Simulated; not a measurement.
# AlB2H5O: single points with varied inputs, part 2 of 2

Gaussian basis; the settings change from run to run. The steps go on from the part before.

## Step 9: BLYP/ANO-RCC-VTZP

Set apart from the defaults: atoms shaken by 0.08 Å, D3(BJ) with three-body dispersion.

Input file in.yaml:

```yaml
crystal:
  periodic: [false, false, false]
  atoms:
    - {symbol: B, position_ang: [-0.504303, 0.541822, -2.117455]}
    - {symbol: Al, position_ang: [0.332542, 0.812652, -0.180590]}
    - {symbol: B, position_ang: [0.048985, -0.370465, 1.391678]}
    - {symbol: O, position_ang: [0.686464, -1.711362, 1.633032]}
    - {symbol: H, position_ang: [-0.071024, -0.095346, -2.948212]}
    - {symbol: H, position_ang: [-1.619126, 1.086335, -2.424749]}
    - {symbol: H, position_ang: [1.356931, 2.113291, 0.034578]}
    - {symbol: H, position_ang: [-0.674915, -0.214897, 2.267359]}
    - {symbol: H, position_ang: [0.571873, -2.185256, 2.372270]}
basis:
  gaussian: {orbitals: ANO-RCC-VTZP}
hamiltonian: {xc: {name: BLYP}, dispersion: d3bjatm}
output: {forces: true}
```

Run with:

```sh
> dft run in.yaml --threads 2 --pin off --events-out ev --progress --plain --max-ram 4352MiB
```

Output:

```text
Functional definition: BLYP
  name "BLYP"
  cite "Becke, Phys. Rev. A 38, 3098 (1988) doi:10.1103/PhysRevA.38.3098"
  cite "Lee, Yang & Parr, Phys. Rev. B 37, 785 (1988) doi:10.1103/PhysRevB.37.785"
  parameter beta = 0.0042
  parameter a = 0.04918
  parameter b = 0.132
  parameter c = 0.2533
  parameter d = 0.349
  exchange = b88_x(beta = beta)
  correlation = lyp_c(a = a, b = b, c = c, d = d)
1410 factors; their error is unknown
mean field evaluation 1: about -10081.6105 eV, gradient 6.6e1 eV
mean field evaluation 2: about -9969.0456 eV, gradient 1.8e2 eV
mean field evaluation 4: about -10089.7380 eV, gradient 1.5e1 eV
mean field evaluation 8: about -10090.5836 eV, gradient 1.9e-1 eV
mean field evaluation 16: about -10090.5620 eV, gradient 4.3e-4 eV
mean field -10090.56203060 eV, -370.8213149958 hartree, gradient 1.1e-5 eV, S^2 0.000000; 0 other end points of the search recorded, 0 dependent functions left out
the calculation of the forces begins
reference -10090.56248634 eV, -370.8213317442 hartree; 18, 18 occupied and 176, 176 virtual orbitals, 1410 factors
Total energy: -10090.84921773 eV, -370.8318689285 hartree
Relativity: scalar
Atom 0 at    -0.504303     0.541822    -2.117455 Å, force    -1.977823     1.540675     1.056548 eV/Å
Atom 1 at     0.332542     0.812652    -0.180590 Å, force     0.972669     1.377163    -1.572789 eV/Å
Atom 2 at     0.048985    -0.370465     1.391678 Å, force     1.355224    -4.698196     1.942751 eV/Å
Atom 3 at     0.686464    -1.711362     1.633032 Å, force     0.516860     5.344263    -6.221273 eV/Å
Atom 4 at    -0.071024    -0.095346    -2.948212 Å, force     0.748624    -0.941178    -1.228140 eV/Å
Atom 5 at    -1.619126     1.086335    -2.424749 Å, force     1.176220    -0.546209     0.336015 eV/Å
Atom 6 at     1.356931     2.113291     0.034578 Å, force    -0.468171    -0.487495    -0.075415 eV/Å
Atom 7 at    -0.674915    -0.214897     2.267359 Å, force    -1.077948     0.800104     0.992047 eV/Å
Atom 8 at     0.571873    -2.185256     2.372270 Å, force    -1.245655    -2.389128     4.770256 eV/Å
Dipole moment:    -0.146662    -0.093838     0.206124 e Å
```

Wall time 11 s (2 threads of Intel Xeon Platinum 8488C, shared host).

Largest force 8.218 eV/Å, dipole 1.30 D.

## Step 10: wB97M-V/def2-mTZVPP

This run has multiplicity 3, coordinates scaled by 0.92.

Input file in.yaml:

```yaml
crystal:
  periodic: [false, false, false]
  atoms:
    - {symbol: B, position_ang: [-0.471756, 0.574523, -1.924177]}
    - {symbol: Al, position_ang: [0.381423, 0.754836, -0.186854]}
    - {symbol: B, position_ang: [0.009112, -0.468613, 1.325538]}
    - {symbol: O, position_ang: [0.666860, -1.524751, 1.432838]}
    - {symbol: H, position_ang: [-0.033694, -0.014818, -2.750252]}
    - {symbol: H, position_ang: [-1.448767, 1.032342, -2.165069]}
    - {symbol: H, position_ang: [1.304321, 1.885448, 0.018800]}
    - {symbol: H, position_ang: [-0.770050, -0.267270, 2.097579]}
    - {symbol: H, position_ang: [0.443879, -2.014386, 2.135956]}
basis:
  gaussian: {orbitals: def2-mTZVPP}
magnetization: {spin_polarized: true, initial_magnetization: 2}
hamiltonian: {xc: {name: wB97M-V}}
```

Same command.

Output:

```text
Functional definition: wB97M-V
  name "wB97M-V"
  cite "Mardirossian & Head-Gordon, J. Chem. Phys. 144, 214110 (2016) doi:10.1063/1.4952647"
  cite "Becke, J. Chem. Phys. 107, 8554 (1997) doi:10.1063/1.475007"
  cite "Vydrov & Van Voorhis, J. Chem. Phys. 133, 244103 (2010) doi:10.1063/1.3521275"
  # Of w^i u^j: cxij and so on, Table III.
  parameter omega = 0.3/bohr
  parameter cx = 0.15
  parameter cx01 = 1.007
  parameter cx10 = 0.259
  parameter css00 = 0.443
  parameter css04 = -1.437
  parameter css10 = -4.535
  parameter css20 = -3.390
  parameter css43 = 4.278
  parameter cos00 = 1.000
  parameter cos10 = 1.358
  parameter cos20 = 2.924
  parameter cos21 = -8.812
  parameter cos60 = -1.390
  parameter cos61 = 9.142
  parameter b = 6.0
  parameter c = 0.01
  gx(w, u) = 1 - cx + cx01*u + cx10*w
  gss(w, u) = css00 + css04*u^4 + css10*w + css20*w^2 + css43*w^4*u^3
  gos(w, u) = cos00 + cos10*w + (cos20 + cos21*u)*w^2 + (cos60 + cos61*u)*w^6
  exchange = spin_sum(e_x_unif_sr(omega)*gx(b97_w, b97_u_x)) + cx*exact_x_sr(omega) + exact_x_lr(omega)
  correlation = spin_sum(e_c_pw_mod_same_spin*gss(b97_w, b97_u_same))
      + integral(e_c_pw_mod_opposite_spin*gos(b97_w_opposite, b97_u_opposite)) + vv10(b, c)
1020 factors; their error is unknown
251 factors; integrals over basis functions are off by at most 1.1e-5 eV
mean field evaluation 1: about -10066.9740 eV, gradient 3.3e1 eV
mean field evaluation 2: about -10068.2336 eV, gradient 3.2e1 eV
mean field evaluation 4: about -10071.8506 eV, gradient 1.5e0 eV
mean field evaluation 8: about -10071.9965 eV, gradient 1.6e-1 eV
mean field evaluation 16: about -10072.0245 eV, gradient 1.1e-3 eV
mean field -10072.02453471 eV, -370.1400745872 hartree, gradient 5.4e-5 eV, S^2 2.009504; 2 other end points of the search recorded, 0 dependent functions left out
reference -10072.02459634 eV, -370.1400768520 hartree; 19, 17 occupied and 90, 92 virtual orbitals, 1020 factors
Total energy: -10072.02459634 eV, -370.1400768520 hartree
```

It took 13 s on 2 threads of Intel Xeon Platinum 8488C, shared host.

⟨S²⟩ 2.010.

## Step 11: The runs in one table

```csv
level,charge,multiplicity,geometry,functions,energy (eV),time
PBE/cc-pVTZ-DK,-1,2,relaxed,194,-10084.149,17 s
B97/def2-mTZVPP,0,1,relaxed,109,-10076.430,6 s
r2SCAN0/cc-pVDZ,0,3,relaxed,85,-10071.401,5.5 s
MP2/aug-cc-pVTZ,0,3,scaled,303,-10057.855,48 s
r2SCAN/cc-pVTZ,0,1,"relaxed, point charge",194,-10074.220,4.5 s
SPW92/def2-mTZVP,0,3,shaken,99,-10014.455,2.8 s
BLYP/def2-SVPD,0,1,relaxed,127,-10071.446,10 s
BLYP/ANO-RCC-VTZP,0,1,shaken,194,-10090.849,11 s
wB97M-V/def2-mTZVPP,0,3,scaled,109,-10072.025,13 s
```

## Step 12: Outcome

This closing draws on all 2 parts.

```
                                         quantity                    value
                                             runs                        9
                                         quickest  SPW92/def2-mTZVP, 2.8 s
                                          slowest    MP2/aug-cc-pVTZ, 48 s
spread of total energies, same state and geometry                   5.0 eV
```

What this shows: Run time spans a factor of 17, from SPW92/def2-mTZVP to MP2/aug-cc-pVTZ. The jobs differ in tasks and options as well as level. At the PBE0-D4/def2-TZVP geometry and in the same state, runs without warnings or point charges leave forces up to 0.71 eV/Å (BLYP/def2-SVPD), against 8.2 eV/Å where the atoms were moved.
